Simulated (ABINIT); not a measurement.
# MoPd (R-3m) in ABINIT: equation of state

Aim: energy against volume of MoPd in PBE, for its equilibrium volume and stiffness.

Program: ABINIT 10.8.3 (patched build). These are calculated values, not measurements. Logs are shortened: lines on timing, memory, paths and dates and some standing lists are left out, and cuts for length are marked. The log counts tension as positive stress, the text compression.

## (1) The structure

The structure is trigonal, space group R-3m (No. 166). Conventional cell: a = 2.775 Å, b = 2.775 Å, c = 13.934 Å, α = 90.00°, β = 90.00°, γ = 120.00°. Pd (site symmetry -3m) has 6 Pd at 2.78 Å and 6 Mo at 2.82 Å as nearest neighbours. Around Mo (site symmetry -3m) lie 6 Mo at 2.78 Å and 6 Pd at 2.82 Å.

The cell comes from a database or a generator and needn't be the stable form of this composition.

## (2) Equation of state, PBE

Input file run.abi:

```
# Datasets: one volume each
ndtset 7
getwfk -1
scalecart1 3*0.9795861087
scalecart2 3*0.9864848297
scalecart3 3*0.9932883884
scalecart4 3*1.0000000000
scalecart5 3*1.0066227096
scalecart6 3*1.0131594038
scalecart7 3*1.0196128224

# Pseudopotentials
pp_dirpath "./"
pseudos "Pd.GGA_PBE-JTH.xml, Mo.GGA_PBE-JTH.xml"

# Structure
acell 9.284960394 9.284960394 9.284960394
rprim
     0.2824258045     0.1630586142     0.9453293359
    -0.2824258045     0.1630586142     0.9453293359
     0.0000000000    -0.3261172285     0.9453293359
ntypat 2
znucl 46 42
natom 2
typat 1 2
xred
     0.5000000000     0.5000000000     0.5000000000
     0.0000000000     0.0000000000     0.0000000000

# Plane-wave basis
ecut 22.0
pawecutdg 44.0
pawxcdev 0

# k points
kptopt 1
ngkpt 11 11 11
nshiftk 1
shiftk 0.0 0.0 0.0

# Exchange and correlation
ixc 11

# Bands and occupations
nband 20
occopt 3
tsmear 0.05 eV

# SCF cycle
nstep 100
tolvrs 1.0e-9

# Output
iomode 3
prtwf 1
prtden 0
prteig 0
prtebands 0
enunit 1
```

Potentials or basis: JTH PAW PBE v2.0.

Command:

```
abinit run.abi > log 2>&1
```

run.abo:

```text
.Version 10.8.3 of ABINIT
 DATASET    1 : space group R-3 m (#166); Bravais hR (rhombohedral)
================================================================================
 Values of the parameters that define the memory need for DATASET  1.
     intxc =       0    ionmov =       0      iscf =      17    lmnmax =      18
     lnmax =       6     mgfft =      40  mpssoang =       3    mqgrid =    3001
     natom =       2  nloc_mem =       2    nspden =       1   nspinor =       1
    nsppol =       1      nsym =      12    n1xccc =       1    ntypat =       2
    occopt =       3   xclevel =       2
       mpw =         996          nfft =       64000          nkpt =         146
 PAW method is used; the additional fine FFT grid is defined by:
   mgfftf=        60    nfftf =    216000
================================================================================
================================================================================
[... 71 lines left out ...]
 DATASET    7 : space group R-3 m (#166); Bravais hR (rhombohedral)
================================================================================
 Values of the parameters that define the memory need for DATASET  7.
     intxc =       0    ionmov =       0      iscf =      17    lmnmax =      18
     lnmax =       6     mgfft =      40  mpssoang =       3    mqgrid =    3001
     natom =       2  nloc_mem =       2    nspden =       1   nspinor =       1
    nsppol =       1      nsym =      12    n1xccc =       1    ntypat =       2
    occopt =       3   xclevel =       2
       mpw =        1111          nfft =       64000          nkpt =         146
 PAW method is used; the additional fine FFT grid is defined by:
   mgfftf=        60    nfftf =    216000
================================================================================
================================================================================

--------------------------------------------------------------------------------
------------- Echo of variables that govern the present computation ------------
--------------------------------------------------------------------------------
 -outvars: echo values of preprocessed input variables --------
            acell      9.2849603940E+00  9.2849603940E+00  9.2849603940E+00 Bohr
              amu      1.06420000E+02  9.59400000E+01
             ecut      2.20000000E+01 Hartree
           enunit           1
           getwfk          -1
                       outvar_i_n : Printing only first  50 k-points.
              ixc          11
           jdtset        1    2    3    4    5    6    7
                       outvar_i_n : Printing only first  50 k-points.
         kptrlatt       11    0    0      0   11    0      0    0   11
          kptrlen1     5.65131778E+01
          kptrlen2     5.69111710E+01
          kptrlen3     5.73036743E+01
          kptrlen4     5.76908730E+01
          kptrlen5     5.80729429E+01
          kptrlen6     5.84500505E+01
          kptrlen7     5.88223538E+01
            natom           2
            nband          20
           ndtset           7
            ngfft          40      40      40
          ngfftdg          60      60      60
             nkpt         146
            nstep         100
             nsym          12
           ntypat           2
                       prtocc : prtvol=0, do not print more k-points.
           occopt           3
        pawecutdg      4.40000000E+01 Hartree
         pawxcdev           0
           prtden           0
        prtebands           0
           prteig           0
            rprim1     2.7666039483E-01  1.5972995337E-01  9.2603148559E-01
                      -2.7666039483E-01  1.5972995337E-01  9.2603148559E-01
                       0.0000000000E+00 -3.1945990685E-01  9.2603148559E-01
            rprim2     2.7860877166E-01  1.6085484926E-01  9.3255304894E-01
                      -2.7860877166E-01  1.6085484926E-01  9.3255304894E-01
                       0.0000000000E+00 -3.2170969862E-01  9.3255304894E-01
            rprim3     2.8053027219E-01  1.6196422811E-01  9.3898465256E-01
                      -2.8053027219E-01  1.6196422811E-01  9.3898465256E-01
                       0.0000000000E+00 -3.2392845633E-01  9.3898465256E-01
            rprim4     2.8242580450E-01  1.6305861420E-01  9.4532933590E-01
                      -2.8242580450E-01  1.6305861420E-01  9.4532933590E-01
                       0.0000000000E+00 -3.2611722850E-01  9.4532933590E-01
            rprim5     2.8429622859E-01  1.6413850405E-01  9.5158997757E-01
                      -2.8429622859E-01  1.6413850405E-01  9.5158997757E-01
                       0.0000000000E+00 -3.2827700820E-01  9.5158997757E-01
            rprim6     2.8614235970E-01  1.6520436835E-01  9.5776930636E-01
                      -2.8614235970E-01  1.6520436835E-01  9.5776930636E-01
                       0.0000000000E+00 -3.3040873680E-01  9.5776930636E-01
            rprim7     2.8796497164E-01  1.6625665384E-01  9.6386991227E-01
                      -2.8796497164E-01  1.6625665384E-01  9.6386991227E-01
                       0.0000000000E+00 -3.3251330778E-01  9.6386991227E-01
          spgroup         166
           tolvrs      1.00000000E-09
           tsmear      1.83746611E-03 Hartree
            typat      1  2
           useylm           1
                       outvars : Printing only first  50 k-points.
           xangst1     0.0000000000E+00 -2.4065438974E-10  6.8249299855E+00
                       0.0000000000E+00  0.0000000000E+00  0.0000000000E+00
           xangst2     0.0000000000E+00 -2.4234934087E-10  6.8729944562E+00
                       0.0000000000E+00  0.0000000000E+00  0.0000000000E+00
           xangst3     0.0000000000E+00 -2.4402085101E-10  6.9203959162E+00
                       0.0000000000E+00  0.0000000000E+00  0.0000000000E+00
           xangst4     0.0000000000E+00 -2.4566944756E-10  6.9671567664E+00
                       0.0000000000E+00  0.0000000000E+00  0.0000000000E+00
           xangst5     0.0000000000E+00 -2.4729630407E-10  7.0132982224E+00
                       0.0000000000E+00  0.0000000000E+00  0.0000000000E+00
           xangst6     0.0000000000E+00 -2.4890227844E-10  7.0588403956E+00
                       0.0000000000E+00  0.0000000000E+00  0.0000000000E+00
           xangst7     0.0000000000E+00 -2.5048799019E-10  7.1038023746E+00
                       0.0000000000E+00  0.0000000000E+00  0.0000000000E+00
            xcart1     0.0000000000E+00 -4.5477088761E-10  1.2897248501E+01
                       0.0000000000E+00  0.0000000000E+00  0.0000000000E+00
            xcart2     0.0000000000E+00 -4.5797388104E-10  1.2988077187E+01
                       0.0000000000E+00  0.0000000000E+00  0.0000000000E+00
            xcart3     0.0000000000E+00 -4.6113257742E-10  1.3077652964E+01
                       0.0000000000E+00  0.0000000000E+00  0.0000000000E+00
            xcart4     0.0000000000E+00 -4.6424797340E-10  1.3166018165E+01
                       0.0000000000E+00  0.0000000000E+00  0.0000000000E+00
            xcart5     0.0000000000E+00 -4.6732228664E-10  1.3253212880E+01
                       0.0000000000E+00  0.0000000000E+00  0.0000000000E+00
            xcart6     0.0000000000E+00 -4.7035713836E-10  1.3339275114E+01
                       0.0000000000E+00  0.0000000000E+00  0.0000000000E+00
            xcart7     0.0000000000E+00 -4.7335369928E-10  1.3424240941E+01
                       0.0000000000E+00  0.0000000000E+00  0.0000000000E+00
             xred      5.0000000000E-01  5.0000000000E-01  5.0000000000E-01
                       0.0000000000E+00  0.0000000000E+00  0.0000000000E+00
            znucl       46.00000   42.00000

================================================================================

 chkinp: Checking input parameters for consistency, jdtset=   1.

 chkinp: Checking input parameters for consistency, jdtset=   2.
[... 40 lines left out ...]
 getcut: wavevector=  0.0000  0.0000  0.0000  ngfft=  60  60  60
         ecut(hartree)=     44.000   => boxcut(ratio)=   2.20947

 getcut : COMMENT -
  Note that boxcut > 2.2 ; recall that boxcut=Gcut(box)/Gcut(sphere) = 2
  is sufficient for exact treatment of convolution.
  Such a large boxcut is a waste : you could raise ecut
  e.g. ecut=   53.699517 Hartrees makes boxcut=2

--- Pseudopotential description ------------------------------------------------
- pspini: atom type   1  psp file is ./Pd.GGA_PBE-JTH.xml
 Pseudopotential format is: paw10
 basis_size (lnmax)=  6 (lmn_size= 18), orbitals=   0   0   1   1   2   2
 Spheres core radius: rc_sph= 2.51164926
 Shapefunction is SIN type: shapef(r)=[sin(pi*r/rshp)/(pi*r/rshp)]**2
 Radius for shape functions =  2.51164926
 Compensation charge density is not taken into account in XC energy/potential

- pspini: atom type   2  psp file is ./Mo.GGA_PBE-JTH.xml
 Pseudopotential format is: paw10
 basis_size (lnmax)=  6 (lmn_size= 18), orbitals=   0   0   1   1   2   2
 Spheres core radius: rc_sph= 2.20740211
 Shapefunction is SIN type: shapef(r)=[sin(pi*r/rshp)/(pi*r/rshp)]**2
 Radius for shape functions =  1.91008465
 Compensation charge density is not taken into account in XC energy/potential

   2.34378902E+03                                ecore*ucvol(ha*bohr**3)
--------------------------------------------------------------------------------

================================================================================

--- !BeginCycle
iteration_state: {dtset: 1, }
solver: {iscf: 17, nstep: 100, nline: 4, wfoptalg: 10, }
tolerances: {tolvrs: 1.00E-09, }
...
[... 1359 lines left out ...]
-Cartesian components of stress tensor (GPa)         [Pressure= -1.2161E+01 GPa]
- sigma(1 1)=  1.23216239E+01  sigma(3 2)=  4.99356024E-08
- sigma(2 2)=  1.23216243E+01  sigma(3 1)=  0.00000000E+00
- sigma(3 3)=  1.18385810E+01  sigma(2 1)=  0.00000000E+00

== END DATASET(S) ==============================================================
================================================================================

 -outvars: echo values of variables after computation  --------
            acell      9.2849603940E+00  9.2849603940E+00  9.2849603940E+00 Bohr
           etotal1    -1.9765473679E+02
           etotal2    -1.9765632534E+02
           etotal3    -1.9765714447E+02
           etotal4    -1.9765727797E+02
           etotal5    -1.9765680308E+02
           etotal6    -1.9765578688E+02
           etotal7    -1.9765428909E+02
            fcart1    -0.0000000000E+00 -0.0000000000E+00 -0.0000000000E+00
                      -0.0000000000E+00 -0.0000000000E+00 -0.0000000000E+00
            fcart2    -0.0000000000E+00 -0.0000000000E+00 -0.0000000000E+00
                      -0.0000000000E+00 -0.0000000000E+00 -0.0000000000E+00
            fcart3    -0.0000000000E+00 -0.0000000000E+00 -0.0000000000E+00
                      -0.0000000000E+00 -0.0000000000E+00 -0.0000000000E+00
            fcart4    -0.0000000000E+00 -0.0000000000E+00 -0.0000000000E+00
                      -0.0000000000E+00 -0.0000000000E+00 -0.0000000000E+00
            fcart5    -0.0000000000E+00 -0.0000000000E+00 -0.0000000000E+00
                      -0.0000000000E+00 -0.0000000000E+00 -0.0000000000E+00
[... 38 lines left out ...]
                       1.6972766271E-12  0.0000000000E+00  0.0000000000E+00
           xangst1     0.0000000000E+00 -2.4065438974E-10  6.8249299855E+00
                       0.0000000000E+00  0.0000000000E+00  0.0000000000E+00
           xangst2     0.0000000000E+00 -2.4234934087E-10  6.8729944562E+00
                       0.0000000000E+00  0.0000000000E+00  0.0000000000E+00
           xangst3     0.0000000000E+00 -2.4402085101E-10  6.9203959162E+00
                       0.0000000000E+00  0.0000000000E+00  0.0000000000E+00
           xangst4     0.0000000000E+00 -2.4566944756E-10  6.9671567664E+00
                       0.0000000000E+00  0.0000000000E+00  0.0000000000E+00
           xangst5     0.0000000000E+00 -2.4729630407E-10  7.0132982224E+00
                       0.0000000000E+00  0.0000000000E+00  0.0000000000E+00
           xangst6     0.0000000000E+00 -2.4890227844E-10  7.0588403956E+00
                       0.0000000000E+00  0.0000000000E+00  0.0000000000E+00
           xangst7     0.0000000000E+00 -2.5048799019E-10  7.1038023746E+00
                       0.0000000000E+00  0.0000000000E+00  0.0000000000E+00
             xred      5.0000000000E-01  5.0000000000E-01  5.0000000000E-01
                       0.0000000000E+00  0.0000000000E+00  0.0000000000E+00
 Calculation completed.
```

Wall time 50 min (1 thread of Intel Xeon Platinum 8375C at 2.90GHz (Ice Lake), shared host); peak memory 0.32 GiB.

What came out:

| Quantity | Value |
| --- | --- |
| Equilibrium volume | 15.40 Å³/atom |
| Bulk modulus at fixed shape and positions | 220 GPa |
| Pressure derivative of the bulk modulus | 4.8 |

Energy against volume, from the lowest point:
```csv
volume (Å³/atom),energy (meV/atom)
14.562,34.57
14.872,12.96
15.182,1.82
15.492,0.00
15.801,6.46
16.111,20.29
16.421,40.67
```

Caveat: pressures at fixed basis lie under the slope of the energies; the cell was scaled at fixed shape and fractional positions, which overstates the stiffness of a crystal with free parameters, most of all of layers and chains.
